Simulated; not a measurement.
# C₂H₅AlFN: one molecule under many settings

Aim: run C₂H₅AlFN under a spread of inputs, and see what each costs and gives.

Method: the settings change from run to run; program: unnamed code, Gaussian basis.

## Step 1: The molecule

The structure was relaxed beforehand with PBE0-D4 in a triple-zeta def2 set.

SMILES `N/C=[CH]/[AlH][F]`, 10 atoms, charge 0, spin multiplicity 1.

Atoms are counted from 1 here; the program's logs count them from 0.

Bond lengths: N1–C2 1.357 Å, N1–H6 1.005 Å, N1–H7 1.003 Å, C2–C3 1.353 Å, C2–H8 1.089 Å, C3–Al4 1.893 Å, C3–H9 1.091 Å, Al4–F5 1.661 Å, Al4–H10 1.580 Å. Angles: C2–N1–H6 119.6°, C2–N1–H7 120.2°, H6–N1–H7 117.0°, N1–C2–C3 127.1°, N1–C2–H8 112.8°, C3–C2–H8 120.1°, C2–C3–Al4 120.2°, C2–C3–H9 116.9°, Al4–C3–H9 122.9°, C3–Al4–F5 116.5°, C3–Al4–H10 127.3°, F5–Al4–H10 116.2°.

## Step 2: revPBE0/cc-pVTZ-DK

This run has charge +1, multiplicity 2, coordinates scaled by 1.05, a point charge of 2.00 e beside it, D3(BJ) dispersion, high accuracy.

in.yaml reads:

```yaml
crystal:
  periodic: [false, false, false]
  atoms:
    - {symbol: N, position_ang: [-0.420778, 1.112929, 1.759223]}
    - {symbol: C, position_ang: [-0.429670, 0.302191, 0.588148]}
    - {symbol: C, position_ang: [0.684672, -0.043949, -0.221654]}
    - {symbol: Al, position_ang: [0.448498, -1.240684, -1.791406]}
    - {symbol: F, position_ang: [-1.171838, -1.808980, -2.098516]}
    - {symbol: H, position_ang: [0.452931, 1.643798, 2.019555]}
    - {symbol: H, position_ang: [-1.326152, 1.447627, 2.179110]}
    - {symbol: H, position_ang: [-1.468043, -0.106374, 0.339034]}
    - {symbol: H, position_ang: [1.699399, 0.395150, 0.078448]}
    - {symbol: H, position_ang: [1.618340, -1.755361, -2.848683]}
basis:
  gaussian: {orbitals: cc-pVTZ-DK, point_charges: [{charge: 2.00, position_ang: [5.816, -0.758, 0.351]}]}
total_charge: 1
magnetization: {spin_polarized: true, initial_magnetization: 1}
hamiltonian: {xc: {name: revPBE0}, dispersion: d3bj}
accuracy: high
```

On the command line:

```sh
dft run in.yaml --threads 4 --pin off --events-out ev --progress --plain --max-ram 10444MiB
```

Output:

```text
Functional definition: revPBE0
  name "revPBE0"
  cite "Zhang & Yang, Phys. Rev. Lett. 80, 890 (1998) doi:10.1103/PhysRevLett.80.890"
  cite "Adamo & Barone, J. Chem. Phys. 110, 6158 (1999) doi:10.1063/1.478522"
  cite "Perdew, Burke & Ernzerhof, Phys. Rev. Lett. 77, 3865 (1996) doi:10.1103/PhysRevLett.77.3865"
  parameter a = 0.25
  parameter kappa = 1.245
  parameter beta = 0.06672455060314922
  exchange = (1 - a)*pbe_x(kappa = kappa, mu = beta*pi^2/3) + a*exact_x
  correlation = pbe_c(beta = beta)
3971 factors; integrals over basis functions are off by at most 2.0e-8 eV
mean field evaluation 1: about -12938.8476 eV, gradient 6.9e1 eV
mean field evaluation 2: about -12836.7599 eV, gradient 1.5e2 eV
mean field evaluation 4: about -12954.3952 eV, gradient 3.3e1 eV
mean field evaluation 8: about -12961.6158 eV, gradient 9.0e-1 eV
mean field evaluation 16: about -12961.6841 eV, gradient 1.1e-2 eV
mean field evaluation 32: about -12961.6841 eV, gradient 4.2e-7 eV
mean field -12961.68410744 eV, -476.3331052032 hartree, gradient 5.8e-8 eV, S^2 0.781419; 0 other end points of the search recorded, 0 dependent functions left out
reference -12961.68411180 eV, -476.3331053635 hartree; 23, 22 occupied and 201, 202 virtual orbitals, 3971 factors
Total energy: -12962.06316574 eV, -476.3470353390 hartree
Relativity: scalar
```

It took 17 s on 4 threads of Arm Neoverse V2, shared host; peak memory 1.6 GiB.

⟨S²⟩ 0.781.

## Step 3: BHLYP/aug-pcseg-2

Set apart from the defaults: multiplicity 3, density fitting with def2-universal-jkfit, a grid of angular degree 11, D3(BJ) with three-body dispersion, the search for lower states set to off.

in.yaml reads:

```yaml
crystal:
  periodic: [false, false, false]
  atoms:
    - {symbol: N, position_ang: [-0.400741, 1.059932, 1.675450]}
    - {symbol: C, position_ang: [-0.409210, 0.287801, 0.560141]}
    - {symbol: C, position_ang: [0.652069, -0.041856, -0.211099]}
    - {symbol: Al, position_ang: [0.427141, -1.181604, -1.706101]}
    - {symbol: F, position_ang: [-1.116036, -1.722838, -1.998587]}
    - {symbol: H, position_ang: [0.431363, 1.565522, 1.923385]}
    - {symbol: H, position_ang: [-1.263002, 1.378693, 2.075343]}
    - {symbol: H, position_ang: [-1.398136, -0.101308, 0.322889]}
    - {symbol: H, position_ang: [1.618475, 0.376333, 0.074712]}
    - {symbol: H, position_ang: [1.541276, -1.671773, -2.713032]}
basis:
  gaussian: {orbitals: aug-pcseg-2, fitting: {mean_field: def2-universal-jkfit}, final_grid: {core_spheres: 5, valence_spheres: 4, degree: 11}}
magnetization: {spin_polarized: true, initial_magnetization: 2}
hamiltonian: {xc: {name: BHLYP}, dispersion: d3bjatm}
scf: {lower_state_search: off}
```

The command is unchanged.

Output, cut to the lines that bear on the results:

```text
Functional definition: BHLYP
  name "BHLYP"
  cite "Becke, J. Chem. Phys. 98, 1372 (1993) doi:10.1063/1.464304"
  cite "Becke, Phys. Rev. A 38, 3098 (1988) doi:10.1103/PhysRevA.38.3098"
  cite "Lee, Yang & Parr, Phys. Rev. B 37, 785 (1988) doi:10.1103/PhysRevB.37.785"
[...]
522 factors; integrals over basis functions are off by at most 1.3e0 eV
[...]
mean field -12957.30404434 eV, -476.1721408535 hartree, gradient 3.0e-6 eV, S^2 2.010020; 0 other end points of the search recorded, 0 dependent functions left out
reference -12957.30428949 eV, -476.1721498625 hartree; 24, 22 occupied and 325, 327 virtual orbitals, 522 factors
Total energy: -12957.56051197 eV, -476.1815658648 hartree
Checks for a lower state left out: stability, starts, cluster_reference, orbital_swaps, neighbouring_geometries, increment
```

Wall time 4 s (4 threads of Arm Neoverse V2, shared host); peak memory 0.66 GiB.

⟨S²⟩ 2.010.

## Step 4: wB97X/aug-cc-pVDZ

in.yaml: that of step 3 with these lines changed.

```diff
@@ -14,5 +14,4 @@
 basis:
-  gaussian: {orbitals: aug-pcseg-2, fitting: {mean_field: def2-universal-jkfit}, final_grid: {core_spheres: 5, valence_spheres: 4, degree: 11}}
-magnetization: {spin_polarized: true, initial_magnetization: 2}
-hamiltonian: {xc: {name: BHLYP}, dispersion: d3bjatm}
-scf: {lower_state_search: off}
+  gaussian: {orbitals: aug-cc-pVDZ}
+hamiltonian: {xc: {name: wB97X}}
+output: {forces: true}
```

Same command.

Output, cut to the lines that bear on the results:

```text
Functional definition: wB97X
  name "wB97X"
  cite "Chai & Head-Gordon, J. Chem. Phys. 128, 084106 (2008) doi:10.1063/1.2834918"
  cite "Becke, J. Chem. Phys. 107, 8554 (1997) doi:10.1063/1.475007"
[...]
  # The coefficients of nought are those of the uniform gas.
[...]
      + exact_x_lr(omega)
[...]
      + integral(e_c_pw_opposite_spin*poly(b97_u_opposite, 1, cos1, cos2, cos3, cos4))
1607 factors; integrals over basis functions are off by at most 6.5e-4 eV
678 factors; integrals over basis functions are off by at most 3.8e-6 eV
[...]
mean field -12959.99514620 eV, -476.2710370228 hartree, gradient 3.9e-5 eV, S^2 0.000000; 0 other end points of the search recorded, 0 dependent functions left out
[...]
reference -12959.99508068 eV, -476.2710346148 hartree; 23, 23 occupied and 141, 141 virtual orbitals, 1607 factors
Total energy: -12959.99508068 eV, -476.2710346148 hartree
Atom 0 at    -0.400741     1.059932     1.675450 Å, force     0.029435     0.177235     0.311211 eV/Å
Atom 1 at    -0.409210     0.287801     0.560141 Å, force    -0.090307    -0.156925    -0.194311 eV/Å
Atom 2 at     0.652069    -0.041856    -0.211099 Å, force     0.058718    -0.039722    -0.076536 eV/Å
Atom 3 at     0.427141    -1.181604    -1.706101 Å, force     0.822950     0.162429    -0.024433 eV/Å
Atom 4 at    -1.116036    -1.722838    -1.998587 Å, force    -0.817914    -0.280004    -0.143573 eV/Å
Atom 5 at     0.431363     1.565522     1.923385 Å, force     0.135067     0.086755     0.048161 eV/Å
Atom 6 at    -1.263002     1.378693     2.075343 Å, force    -0.133084     0.049973     0.072840 eV/Å
Atom 7 at    -1.398136    -0.101308     0.322889 Å, force    -0.221345    -0.083036    -0.051523 eV/Å
Atom 8 at     1.618475     0.376333     0.074712 Å, force     0.218776     0.104836     0.084365 eV/Å
Atom 9 at     1.541276    -1.671773    -2.713032 Å, force    -0.002294    -0.021538    -0.026200 eV/Å
Dipole moment:     0.057435     0.544040     0.586851 e Å
```

It took 6.5 s on 4 threads of Arm Neoverse V2, shared host; peak memory 0.61 GiB.

Largest force 0.876 eV/Å, dipole 3.85 D.

## Step 5: PBEsol/6-31G

Set apart from the defaults: D3(BJ) dispersion.

in.yaml: that of step 4 with these lines changed.

```diff
@@ -14,4 +14,4 @@
 basis:
-  gaussian: {orbitals: aug-cc-pVDZ}
-hamiltonian: {xc: {name: wB97X}}
+  gaussian: {orbitals: 6-31G}
+hamiltonian: {xc: {name: PBEsol}, dispersion: d3bj}
 output: {forces: true}
```

Launched as before.

Output, cut to the lines that bear on the results:

```text
Functional definition: PBEsol
  name "PBEsol"
  cite "Perdew et al., Phys. Rev. Lett. 100, 136406 (2008) doi:10.1103/PhysRevLett.100.136406"
  cite "Perdew, Burke & Ernzerhof, Phys. Rev. Lett. 77, 3865 (1996) doi:10.1103/PhysRevLett.77.3865"
  parent pbesol
[...]
762 factors; integrals over basis functions are off by at most 2.1e-4 eV
[...]
mean field -12911.00759198 eV, -474.4707776102 hartree, gradient 2.4e-5 eV, S^2 0.000000; 0 other end points of the search recorded, 0 dependent functions left out
[...]
reference -12911.00763806 eV, -474.4707793036 hartree; 23, 23 occupied and 36, 36 virtual orbitals, 762 factors
Total energy: -12911.07982895 eV, -474.4734322696 hartree
Atom 0 at    -0.400741     1.059932     1.675450 Å, force    -0.045010     0.206323    -0.089655 eV/Å
Atom 1 at    -0.409210     0.287801     0.560141 Å, force    -0.556687    -0.159681     0.179472 eV/Å
Atom 2 at     0.652069    -0.041856    -0.211099 Å, force     0.473074    -0.140831    -0.387030 eV/Å
Atom 3 at     0.427141    -1.181604    -1.706101 Å, force     1.619615     0.607732     0.363049 eV/Å
Atom 4 at    -1.116036    -1.722838    -1.998587 Å, force    -1.875635    -0.627032    -0.315770 eV/Å
Atom 5 at     0.431363     1.565522     1.923385 Å, force     0.575749     0.234913     0.275324 eV/Å
Atom 6 at    -1.263002     1.378693     2.075343 Å, force    -0.540247     0.124913     0.391853 eV/Å
Atom 7 at    -1.398136    -0.101308     0.322889 Å, force    -0.414946    -0.175294    -0.114835 eV/Å
Atom 8 at     1.618475     0.376333     0.074712 Å, force     0.451466     0.082925     0.002123 eV/Å
Atom 9 at     1.541276    -1.671773    -2.713032 Å, force     0.312621    -0.153968    -0.304531 eV/Å
Dipole moment:     0.046946     0.673685     0.717207 e Å
```

Wall time 0.7 s (4 threads of Arm Neoverse V2, shared host).

Largest force 2.003 eV/Å, dipole 4.73 D.

## Step 6: rPW86-PBE/STO-3G

This run has atoms shaken by 0.03 Å, D3(BJ) with three-body dispersion.

in.yaml reads:

```yaml
crystal:
  periodic: [false, false, false]
  atoms:
    - {symbol: N, position_ang: [-0.406236, 1.025042, 1.642522]}
    - {symbol: C, position_ang: [-0.423944, 0.224474, 0.562072]}
    - {symbol: C, position_ang: [0.636211, -0.051910, -0.248045]}
    - {symbol: Al, position_ang: [0.420420, -1.164416, -1.713643]}
    - {symbol: F, position_ang: [-1.154415, -1.690208, -1.938980]}
    - {symbol: H, position_ang: [0.462361, 1.549363, 1.922270]}
    - {symbol: H, position_ang: [-1.270716, 1.375784, 2.024048]}
    - {symbol: H, position_ang: [-1.353324, -0.141435, 0.361172]}
    - {symbol: H, position_ang: [1.623713, 0.393875, 0.041782]}
    - {symbol: H, position_ang: [1.527602, -1.676521, -2.693486]}
basis:
  gaussian: {orbitals: STO-3G}
hamiltonian: {xc: {name: rPW86-PBE}, dispersion: d3bjatm}
```

Launched as before.

Output:

```text
Functional definition: rPW86-PBE
  name "rPW86-PBE"
  cite "Murray, Lee & Langreth, J. Chem. Theory Comput. 5, 2754 (2009) doi:10.1021/ct900365q"
  cite "Perdew, Burke & Ernzerhof, Phys. Rev. Lett. 77, 3865 (1996) doi:10.1103/PhysRevLett.77.3865"
  parent pbe
  exchange = rpw86_x
  correlation = pbe_c
442 factors; integrals over basis functions are off by at most 4.8e-5 eV
mean field evaluation 1: about -12809.6363 eV, gradient 3.1e1 eV
mean field evaluation 2: about -12794.0592 eV, gradient 8.1e1 eV
mean field evaluation 4: about -12812.7271 eV, gradient 5.3e0 eV
mean field evaluation 8: about -12812.7187 eV, gradient 2.2e-1 eV
mean field -12812.71889920 eV, -470.8587347728 hartree, gradient 2.9e-5 eV, S^2 0.000000; 0 other end points of the search recorded, 0 dependent functions left out
reference -12812.71897201 eV, -470.8587374485 hartree; 23, 23 occupied and 11, 11 virtual orbitals, 442 factors
Total energy: -12812.90350313 eV, -470.8655188421 hartree
```

Wall time 0.8 s (4 threads of Arm Neoverse V2, shared host).

[end of part 1 of 2]
